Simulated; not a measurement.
# H₈O₂Si₂Sn: one molecule under many settings, part 2 of 2

Gaussian basis; the settings change from run to run. Earlier steps stand in the parts before.

**8. PBE-QIDH/x2c-TZVPPall**

Set apart from the defaults: atoms shaken by 0.15 Å, relativity set to none, high accuracy, the search for lower states set to full.

The input, in.yaml:

```yaml
crystal:
  periodic: [false, false, false]
  atoms:
    - {symbol: Si, position_ang: [-1.393753, 1.153979, 1.509060]}
    - {symbol: O, position_ang: [-0.084269, 1.583288, 0.544491]}
    - {symbol: Sn, position_ang: [0.684615, 0.960922, -1.455821]}
    - {symbol: O, position_ang: [0.513575, -1.002618, -0.821700]}
    - {symbol: Si, position_ang: [1.150517, -2.257204, -0.530342]}
    - {symbol: H, position_ang: [-1.560356, 2.472731, 2.283179]}
    - {symbol: H, position_ang: [-2.376340, 0.786478, 0.875917]}
    - {symbol: H, position_ang: [-0.896261, -0.248016, 2.271104]}
    - {symbol: H, position_ang: [-1.007870, 1.910182, -2.204789]}
    - {symbol: H, position_ang: [2.003620, 1.565860, -1.893200]}
    - {symbol: H, position_ang: [2.056070, -1.800647, -0.183618]}
    - {symbol: H, position_ang: [1.090732, -3.391700, -1.479952]}
    - {symbol: H, position_ang: [0.188442, -2.353405, 0.851035]}
basis:
  gaussian: {orbitals: x2c-TZVPPall}
hamiltonian: {xc: {name: PBE-QIDH}, pseudopotentials: {relativity: none}}
accuracy: high
scf: {lower_state_search: full}
output: {forces: true}
```

Started as:

```console
dft run in.yaml --threads 4 --pin off --events-out ev --progress --plain --max-ram 11315MiB
```

Log:

```text
Functional definition: PBE-QIDH
  name "PBE-QIDH"
  cite "Brémond, Sancho-García, Pérez-Jiménez & Adamo, J. Chem. Phys. 141, 031101 (2014) doi:10.1063/1.4890314"
  cite "Perdew, Burke & Ernzerhof, Phys. Rev. Lett. 77, 3865 (1996) doi:10.1103/PhysRevLett.77.3865"
  parameter a = 3^(-1/3)
  parameter c = 1/3
  exchange = (1 - a)*pbe_x + a*exact_x
  correlation = (1 - c)*pbe_c + c*(mp2_os + mp2_ss)
5710 factors; integrals over basis functions are off by at most 1.7e-7 eV
mean field evaluation 1: about -180667.9539 eV, gradient 6.9e1 eV
mean field evaluation 2: about -180668.1854 eV, gradient 6.9e1 eV
mean field evaluation 4: about -180676.7665 eV, gradient 5.4e0 eV
mean field evaluation 8: about -180676.8630 eV, gradient 7.1e-1 eV
mean field evaluation 16: about -180676.8642 eV, gradient 2.7e-4 eV
mean field -180676.86419644 eV, -6639.7522920420 hartree, gradient 6.6e-8 eV, S^2 0.000000; 0 other end points of the search recorded, 0 dependent functions left out
30 core orbitals not correlated: weight in the atoms' cores, before any rotation towards them, 1.000 or more for the frozen orbitals, at most 0.000 for the correlated occupied ones
reference -180676.86419803 eV, -6639.7522921003 hartree; 21, 21 occupied and 267, 267 virtual orbitals, 5710 factors
second order -32.51521713 eV of doubles, -0.00000000 eV of singles
the calculation of the forces begins
WARN: the results are in doubt because the basis set is contracted for relativity, which is off
Total energy: -180687.70260373 eV, -6640.1505961636 hartree
Atom 0 at    -1.393753     1.153979     1.509060 Å, force     9.958046     1.636800     3.481098 eV/Å
Atom 1 at    -0.084269     1.583288     0.544491 Å, force     1.873103    -1.572361    -5.312006 eV/Å
Atom 2 at     0.684615     0.960922    -1.455821 Å, force   -14.197411    -4.805962     8.846836 eV/Å
Atom 3 at     0.513575    -1.002618    -0.821700 Å, force    -3.962520    18.717315    -8.368264 eV/Å
Atom 4 at     1.150517    -2.257204    -0.530342 Å, force   -14.352368   -14.308575    -0.567189 eV/Å
Atom 5 at    -1.560356     2.472731     2.283179 Å, force    -0.290856    -1.202465    -0.005104 eV/Å
Atom 6 at    -2.376340     0.786478     0.875917 Å, force    -6.926809    -2.197111    -4.280849 eV/Å
Atom 7 at    -0.896261    -0.248016     2.271104 Å, force    -0.852591     2.127357    -0.514111 eV/Å
Atom 8 at    -1.007870     1.910182    -2.204789 Å, force     5.689808    -3.594305     1.864454 eV/Å
Atom 9 at     2.003620     1.565860    -1.893200 Å, force     3.056164     0.507146    -0.078836 eV/Å
Atom 10 at     2.056070    -1.800647    -0.183618 Å, force    18.391816     6.095877     6.320455 eV/Å
Atom 11 at     1.090732    -3.391700    -1.479952 Å, force     0.207416    -0.064078     0.063492 eV/Å
Atom 12 at     0.188442    -2.353405     0.851035 Å, force     1.406202    -1.339636    -1.449976 eV/Å
Dipole moment:     0.508310     0.168350    -1.041623 e Å
In doubt: the basis set is contracted for relativity, which is off
```

Run time: 1.9 min. Hardware: 4 threads of Arm Neoverse V2, shared host; peak memory 3.6 GiB.

Largest force 20.882 eV/Å, dipole 5.63 D. The log holds a warning on this run.

**9. r2SCAN/def2-SVP**

The input, in.yaml:

```yaml
crystal:
  periodic: [false, false, false]
  atoms:
    - {symbol: Si, position_ang: [-1.248778, 1.199088, 1.581247]}
    - {symbol: O, position_ang: [-0.069850, 1.562562, 0.510129]}
    - {symbol: Sn, position_ang: [0.350409, 1.078330, -1.330683]}
    - {symbol: O, position_ang: [0.297667, -0.869893, -1.367265]}
    - {symbol: Si, position_ang: [0.969112, -2.080472, -0.499550]}
    - {symbol: H, position_ang: [-1.408973, 2.337670, 2.522580]}
    - {symbol: H, position_ang: [-2.547160, 0.962953, 0.885385]}
    - {symbol: H, position_ang: [-0.905868, -0.024844, 2.354464]}
    - {symbol: H, position_ang: [-0.902928, 1.589854, -2.351501]}
    - {symbol: H, position_ang: [1.939894, 1.607255, -1.592153]}
    - {symbol: H, position_ang: [2.317879, -1.690415, 0.004907]}
    - {symbol: H, position_ang: [1.110198, -3.274843, -1.372314]}
    - {symbol: H, position_ang: [0.118697, -2.431844, 0.669554]}
basis:
  gaussian: {orbitals: def2-SVP}
hamiltonian: {xc: {name: r2SCAN}}
```

Launched as before.

Log:

```text
Functional definition: r2SCAN
  name "r2SCAN"
  cite "Furness, Kaplan, Ning, Perdew & Sun, J. Phys. Chem. Lett. 11, 8208 (2020) doi:10.1021/acs.jpclett.0c02405"
  cite "Furness, Kaplan, Ning, Perdew & Sun, J. Phys. Chem. Lett. 11, 9248 (2020) doi:10.1021/acs.jpclett.0c03077"
  parent r2scan
  parameter k0 = 0.174
  parameter k1 = 0.065
  parameter a1 = 4.9479
  exchange = r2scan_x(k0 = k0, k1 = k1, a1 = a1)
  correlation = r2scan_c
1433 factors; their error is unknown
mean field evaluation 1: about -25793.3480 eV, gradient 7.4e1 eV
mean field evaluation 2: about -25737.6480 eV, gradient 1.8e2 eV
mean field evaluation 4: about -25803.2927 eV, gradient 4.9e0 eV
mean field evaluation 8: about -25803.3678 eV, gradient 8.0e-2 eV
mean field evaluation 16: about -25803.2916 eV, gradient 1.8e-5 eV
mean field -25803.29156716 eV, -948.2534749939 hartree, gradient 1.8e-5 eV, S^2 0.000000; 0 other end points of the search recorded, 0 dependent functions left out
reference -25803.29158180 eV, -948.2534755319 hartree; 37, 37 occupied and 93, 93 virtual orbitals, 1433 factors
Total energy: -25803.29158180 eV, -948.2534755319 hartree
```

Wall time 2.4 s (4 threads of Arm Neoverse V2, shared host).

**10. PBE-QIDH/ANO-RCC-VTZP**

Changes to in.yaml since step 9:

```diff
@@ -17,3 +17,4 @@
 basis:
-  gaussian: {orbitals: def2-SVP}
-hamiltonian: {xc: {name: r2SCAN}}
+  gaussian: {orbitals: ANO-RCC-VTZP}
+hamiltonian: {xc: {name: PBE-QIDH}}
+output: {forces: true}
```

Same command.

Log:

```text
Functional definition: PBE-QIDH
  name "PBE-QIDH"
  cite "Brémond, Sancho-García, Pérez-Jiménez & Adamo, J. Chem. Phys. 141, 031101 (2014) doi:10.1063/1.4890314"
  cite "Perdew, Burke & Ernzerhof, Phys. Rev. Lett. 77, 3865 (1996) doi:10.1103/PhysRevLett.77.3865"
  parameter a = 3^(-1/3)
  parameter c = 1/3
  exchange = (1 - a)*pbe_x + a*exact_x
  correlation = (1 - c)*pbe_c + c*(mp2_os + mp2_ss)
1926 factors; integrals over basis functions are off by at most 8.7e-4 eV
mean field evaluation 1: about -188031.3132 eV, gradient 6.3e1 eV
mean field evaluation 2: about -188031.5465 eV, gradient 6.3e1 eV
mean field evaluation 4: about -188038.3850 eV, gradient 3.7e0 eV
mean field evaluation 8: about -188038.4385 eV, gradient 2.0e-1 eV
mean field evaluation 16: about -188038.4386 eV, gradient 2.3e-4 eV
mean field -188038.43862221 eV, -6910.2851623346 hartree, gradient 9.2e-6 eV, S^2 0.000000; 0 other end points of the search recorded, 0 dependent functions left out
30 core orbitals not correlated: weight in the atoms' cores, before any rotation towards them, 1.000 or more for the frozen orbitals, at most 0.000 for the correlated occupied ones
reference -188038.43864877 eV, -6910.2851633108 hartree; 21, 21 occupied and 257, 257 virtual orbitals, 1926 factors
second order -38.50189724 eV of doubles, -0.00000000 eV of singles
the calculation of the forces begins
Total energy: -188051.27261452 eV, -6910.7568028529 hartree
Relativity: scalar
Atom 0 at    -1.248778     1.199088     1.581247 Å, force    -0.111970    -0.000256     0.133115 eV/Å
Atom 1 at    -0.069850     1.562562     0.510129 Å, force     0.025235    -0.102676    -0.265967 eV/Å
Atom 2 at     0.350409     1.078330    -1.330683 Å, force    -0.029845    -0.092395     0.113826 eV/Å
Atom 3 at     0.297667    -0.869893    -1.367265 Å, force     0.032255     0.280496     0.046798 eV/Å
Atom 4 at     0.969112    -2.080472    -0.499550 Å, force     0.062739    -0.152640     0.055107 eV/Å
Atom 5 at    -1.408973     2.337670     2.522580 Å, force     0.021340    -0.133778    -0.114505 eV/Å
Atom 6 at    -2.547160     0.962953     0.885385 Å, force     0.151038     0.025459     0.064777 eV/Å
Atom 7 at    -0.905868    -0.024844     2.354464 Å, force    -0.033077     0.139737    -0.095291 eV/Å
Atom 8 at    -0.902928     1.589854    -2.351501 Å, force     0.159563    -0.060261     0.128236 eV/Å
Atom 9 at     1.939894     1.607255    -1.592153 Å, force    -0.200644    -0.066837     0.028461 eV/Å
Atom 10 at     2.317879    -1.690415     0.004907 Å, force    -0.152558    -0.029681    -0.059291 eV/Å
Atom 11 at     1.110198    -3.274843    -1.372314 Å, force    -0.017770     0.144625     0.101215 eV/Å
Atom 12 at     0.118697    -2.431844     0.669554 Å, force     0.093694     0.048207    -0.136480 eV/Å
Dipole moment:     0.089630     0.277347    -0.341849 e Å
```

Run time: 61 s. Hardware: 4 threads of Arm Neoverse V2, shared host; peak memory 1.9 GiB.

Largest force 0.286 eV/Å, dipole 2.16 D.

**11. The runs in one table**

```
                level  charge  multiplicity  geometry  functions  energy (eV)     time
     rPW86-PBE/STO-3G       0             1   relaxed         63  -182119.239    2.2 s
 LC-wPBE/ANO-RCC-VTZP       0             3   relaxed        308  -188066.183     76 s
       PBE/def2-TZVPP       0             1   relaxed        308   -25802.813    3.2 s
     B3LYP5/def2-SVPD       0             1   relaxed        190   -25800.815     11 s
       SVWN5/def2-SVP       0             1   relaxed        130   -25701.446    0.9 s
 wB97M-V/ANO-RCC-VTZP       0             1   relaxed        308  -188077.161     38 s
PBE-QIDH/x2c-TZVPPall       0             1    shaken        318  -180687.703  1.9 min
      r2SCAN/def2-SVP       0             1   relaxed        130   -25803.292    2.4 s
PBE-QIDH/ANO-RCC-VTZP       0             1   relaxed        308  -188051.273     61 s
```

**12. Summary of results**

What follows sums up all 2 parts.

| quantity | value |
| --- | --- |
| runs | 9 |
| quickest | SVWN5/def2-SVP, 0.9 s |
| slowest | PBE-QIDH/x2c-TZVPPall, 1.9 min |
| spread of total energies, same state and geometry | 162375.7 eV |
| dipole, same state and geometry | 1.43 to 2.18 D |

**Reading.** Run time spans a factor of 124, from SVWN5/def2-SVP to PBE-QIDH/x2c-TZVPPall. The jobs differ in tasks and options as well as level. The totals spread over 162376 eV; they can't be compared across methods or bases. Some of these runs are scalar-relativistic and others not, which shifts the totals of all-electron atoms past neon by several eV an atom and more; core potentials, where a basis has them, take the core out of the total altogether. At the PBE0-D4/def2-TZVP geometry and in the same state, the sound runs without point charges leave forces up to 2.38 eV/Å (rPW86-PBE/STO-3G), against 20.9 eV/Å where the atoms were moved. At that geometry and state the dipole changes by 53 % between the lowest and highest value.
